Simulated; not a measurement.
**Sb: response to strain**

Aim: deform Sb (zz strain of -1 %) and compute stress, forces and field gradients with LAPW, PAW and all-electron datasets made for the crystal.

Method: DFT PBEsol, scalar-relativistic.

## 1. Starting point

It takes space group Pm-3m (No. 221, cubic). Conventional cell: a = 3.160 Å, b = 3.160 Å, c = 3.160 Å, α = 90.00°, β = 90.00°, γ = 90.00°. Around Sb (site symmetry m-3m) lie 6 Sb at 3.16 Å.

Structure file:

```
Sb
1.0
     3.16000    0.00000    0.00000
     0.00000    3.16000    0.00000
     0.00000    0.00000    3.16000
Sb
1
Direct
  0.00000 0.00000 0.00000
```

## 2. After the deformation

Space group Pm-3m before, P4/mmm after.

## 3. All-electron LAPW

File input.yaml:

```yaml
crystal:
  lattice:
    - [3.16, 0.0, 0.0]
    - [0.0, 3.16, 0.0]
    - [0.0, 0.0, 3.1284]
  atoms:
    - { symbol: Sb, position: [0.0, 0.0, 0.0] }
kpoints:
  mp_grid: { grid: [12, 12, 12] }
  band_path:
    path:
      - [0.0, 0.0, 0.0]
      - [0.0, 0.5, 0.0]
      - [0.5, 0.5, 0.0]
      - [0.0, 0.0, 0.0]
      - [0.0, 0.0, 0.5]
      - [0.0, 0.5, 0.5]
      - [0.5, 0.5, 0.5]
      - [0.0, 0.0, 0.5]
      - [0.0, 0.5, 0.0]
    npoints: 5
scf:
  occupations: { method: fermi_dirac, width: 0.08 }
hamiltonian:
  xc: pbesol
  pseudopotentials: { kind: all_electron, lapw: { basis_error: 0.001 } }
output:
  forces: true
  stress: true
  eigenvalues: true
```

The run is started by

```sh
> dft run input.yaml --threads 1 --pin off --max-ram 3072MiB --backend cpu --events-out ev --progress --plain --runs-dir out
```

The program printed (excerpt; [...] marks lines left out):

```text
LAPW: plane waves up to 7.051 Å⁻¹, error target 1.0e-3 eV per atom; small_component_spin mean_spin; Sb in spheres of 1.564 Å, 23 of its electrons in bands, Dirac shells []
[...]
Pseudopotentials: kind: all_electron
Pseudopotential: Sb, LAPW, valence charge 23, Koelling and Harmon's equation, gaussian nucleus
Functional definition: PBEsol
[...]
Crystal: 1 atoms, lattice volume = 31.239 Å³
Basis set: ecut = 189.42498566172813 eV, 179 PW (Γ), exchange–correlation at level 2
Bands: 16, of which v1, the nominal top of the filled ones, is band 12 counted from 1 (11 counted from 0)
Symmetry: 16 space group operations
Space group: P4/mmm (ITA 123), of the structure as read, at distance tolerance 3.1e-5 Å
k-points: 196 of 1728
[...]
SCF iter   1: F=—  HF=-176291.745823 eV  |F-HF|=—  |Δ(HF+E_count)|=         —  Δρ=8.27e-3  dr2=1.40e-2  ethr=6.06e-5  ⟨swp⟩=3.3  Hψ=22088  notcnv=0
[...]
SCF iter   7: F=-176291.742064 eV  HF=-176291.742064 eV  |F-HF|=4.37e-10  |Δ(HF+E_count)|=   9.96e-8  Δρ=4.52e-7  dr2=1.02e-10  ethr=2.06e-11  ⟨swp⟩=3.0  Hψ=9184  notcnv=0
[...]
the search or the solves at the SCF's close seem to have found levels that the self-consistency loop had missed (the run counts 1). By its estimate they hold under 1e-12 electrons; where the run keeps them, the occupations were computed again with them
NSCF: frozen V_eff on 41 k-points
SCF converged after 7 iterations
Free energy (F): -176291.742064 eV
[...]
E sigma→0 (E₀):  -176291.734298 eV
Entropy (-TS):   -0.015532 eV (-15.532 meV/atom)
Fermi energy:    11.740675 eV
[...]
--- Forces (eV/Å), atoms counted from 1 ---
  atom   1  Sb     0.00000000     0.00000000     0.00000000
[...]
--- Stress (GPa, compression-positive) ---
       -4.430700       0.000000       0.000000
        0.000000      -4.430700       0.000000
        0.000000       0.000000      -3.782476
  P = ⅓ Tr σ = -4.2146 GPa (-42.146 kbar)
--- Band table (eV; the first three rows and the last of 196) ---
  k-point 0: bands = ["-132.3409", "-85.3643", "-85.3630", "-85.3630", "-17.3760", "-17.3655", "-17.2195", "-17.2192", "-17.2192", "-0.3790", "14.7285", "14.7285", "14.9990", "18.6884", "18.7986", "19.5642"]
[...]
```

Wall time 8.6 s (1 thread of Intel Xeon 6975P-C (Granite Rapids), shared host); peak memory 0.36 GiB.

This run gives: pressure -4.21 GPa; no gap.

## 4. PAW with frozen cores

File input.yaml:

```yaml
crystal:
  lattice:
    - [3.16, 0.0, 0.0]
    - [0.0, 3.16, 0.0]
    - [0.0, 0.0, 3.1284]
  atoms:
    - { symbol: Sb, position: [0.0, 0.0, 0.0] }
kpoints:
  mp_grid: { grid: [12, 12, 12] }
scf:
  occupations: { method: fermi_dirac, width: 0.08 }
hamiltonian:
  xc: pbesol
  pseudopotentials: { kind: paw }
output:
  forces: true
  stress: true
  eigenvalues: true
  efg: { contact_densities: true }
```

The run is started by

```sh
> dft run input.yaml --threads 1 --pin off --max-ram 3072MiB --backend cpu --events-out ev --progress --plain --runs-dir out
```

The program printed (excerpt; [...] marks lines left out):

```text
Sb: output.efg is read without spin–orbit coupling, which moves field gradients at and beside such atoms by some per cent and up to a factor of two; PAW files take it under magnetization.noncollinear and magnetization.spin_orbit
[...]
Pseudopotentials: kind: paw
Pseudopotential: Sb, paw, valence charge 15, recommended cutoff 420 eV (normal)
Functional definition: PBEsol
[...]
Crystal: 1 atoms, lattice volume = 31.239 Å³
Basis set: ecut = 420 eV, 619 PW (Γ), exchange–correlation on 48×48×48 points (8 copies of the dense FFT grid, shifted against one another)
Bands: 12, of which v1, the nominal top of the filled ones, is band 8 counted from 1 (7 counted from 0)
Symmetry: 16 space group operations
Space group: P4/mmm (ITA 123), of the structure as read, at distance tolerance 3.1e-5 Å
k-points: 196 of 1728
[...]
SCF converged after 6 iterations
Free energy (F): -6408.014455 eV
[...]
E sigma→0 (E₀):  -6408.006689 eV
Entropy (-TS):   -0.015532 eV (-15.532 meV/atom)
Fermi energy:    9.189967 eV
[...]
--- Forces (eV/Å), atoms counted from 1 ---
  atom   1  Sb     0.00000000    -0.00000000     0.00000000
[...]
--- Stress (GPa, compression-positive) ---
       -4.443805       0.000000       0.000000
        0.000000      -4.443805       0.000000
        0.000000       0.000000      -3.794334
  P = ⅓ Tr σ = -4.2273 GPa (-42.273 kbar)
--- PAW observables at the nuclei: V_zz in 10²¹ V/m², potentials from the cell's mean, atoms counted from 1 ---
  atom   1  Sb V_zz =    +0.233733   η = 0.0000   by run symmetry: allowed
            electrostatic potential = -8408.884863 V   contact ρ = 1348198.645132 e/Å³
--- Band table (eV; the first three rows and the last of 196) ---
  k-point 0: bands = ["-19.9278", "-19.9171", "-19.7713", "-19.7712", "-19.7712", "-2.9301", "12.1795", "12.1795", "12.4500", "16.1326", "16.2423", "17.0032"]
[...]
```

Run time: 2.7 s. Hardware: 1 thread of Intel Xeon 6975P-C (Granite Rapids), shared host; peak memory 0.41 GiB.

Result: pressure -4.23 GPa; no gap; Vzz Sb 0.23 (η = 0.00) (10²¹ V/m²).

## 5. Datasets made for this crystal

input.yaml, as its differences from that of step 4:

```diff
@@ -13,3 +13,3 @@
   xc: pbesol
-  pseudopotentials: { kind: paw }
+  pseudopotentials: { kind: all_electron, datasets: crystal }
 output:
```

The run is started by

```sh
> dft run input.yaml --threads 1 --pin off --max-ram 3072MiB --backend cpu --events-out ev --progress --plain --runs-dir out
```

The program printed (excerpt; [...] marks lines left out):

```text
[...]
Sb: output.efg is read without spin–orbit coupling, which moves field gradients at and beside such atoms by some per cent and up to a factor of two; PAW files take it under magnetization.noncollinear and magnetization.spin_orbit
[...]
Pseudopotentials: kind: all_electron
Pseudopotential: Sb, paw, valence charge 15, recommended cutoff 140 eV (normal), Koelling and Harmon's equation, gaussian nucleus
Functional definition: PBEsol
[...]
Crystal: 1 atoms, lattice volume = 31.239 Å³
Basis set: ecut = 140 eV, 123 PW (Γ), exchange–correlation on 30×30×30 points (8 copies of the dense FFT grid, shifted against one another)
Bands: 7, of which v1, the nominal top of the filled ones, is band 3 counted from 1 (2 counted from 0)
Symmetry: 16 space group operations
Space group: P4/mmm (ITA 123), of the structure as read, at distance tolerance 3.1e-5 Å
k-points: 196 of 1728
[...]
Fermi energy:    11.740734 eV
[...]
  The terms above E_closure are by the made datasets' own strengths, without shells solved beside the bands.
--- Forces (eV/Å), atoms counted from 1 ---
  atom   1  Sb    -0.00000000    -0.00000000     0.00000000
[...]
--- Stress (GPa, compression-positive) ---
       -4.432804       0.000000       0.000000
        0.000000      -4.432804       0.000000
        0.000000       0.000000      -3.784687
  P = ⅓ Tr σ = -4.2168 GPa (-42.168 kbar)
  It holds what live shells' own plane waves past their cutoff add
--- PAW observables at the nuclei: V_zz in 10²¹ V/m², potentials from the cell's mean, atoms counted from 1 ---
  atom   1  Sb V_zz =    +0.223930   η = 0.0000   by run symmetry: allowed
            electrostatic potential = -8406.940846 V   contact ρ = 1348070.705698 e/Å³
--- Band table (eV; the first three rows and the last of 196) ---
  k-point 0: bands = ["-0.3790", "14.7286", "14.7286", "14.9990", "18.6883"]
[...]
```

Run time: 3.5 s. Hardware: 1 thread of Intel Xeon 6975P-C (Granite Rapids), shared host; peak memory 0.39 GiB.

Result: pressure -4.22 GPa; no gap; Vzz Sb 0.22 (η = 0.00) (10²¹ V/m²).

## 6. Stress and forces compared

Stress (GPa, compression positive):

```
          method     xx     yy     zz    yz    xz    xy
            LAPW  -4.43  -4.43  -3.78  0.00  0.00  0.00
             PAW  -4.44  -4.44  -3.79  0.00  0.00  0.00
crystal datasets  -4.43  -4.43  -3.78  0.00  0.00  0.00
```

| method | pressure (GPa) | Vzz Sb (10²¹ V/m²) | SCF cycles, all passes |
| --- | --- | --- | --- |
| LAPW | -4.21 | – | 7 |
| PAW | -4.23 | 0.23 | 6 |
| crystal datasets | -4.22 | 0.22 | 6 |

## 7. Results

```
                                 quantity                                              value
                                 pressure  LAPW -4.21, PAW -4.23, crystal datasets -4.22 GPa
largest shear or deviatoric stress (LAPW)                                           0.43 GPa
```

The largest part of the stress beyond the pressure is 0.43 GPa in size, in the zz component. No run of the undeformed cell stands beside it, so the pressure holds what the given cell had before the change. PAW: stress within 0.01 GPa of LAPW. Crystal datasets: stress within 0.01 GPa of LAPW. Spin-orbit coupling is left out, though the cell holds Sb; in elements this heavy it can shift bands and gaps by tenths of an eV.
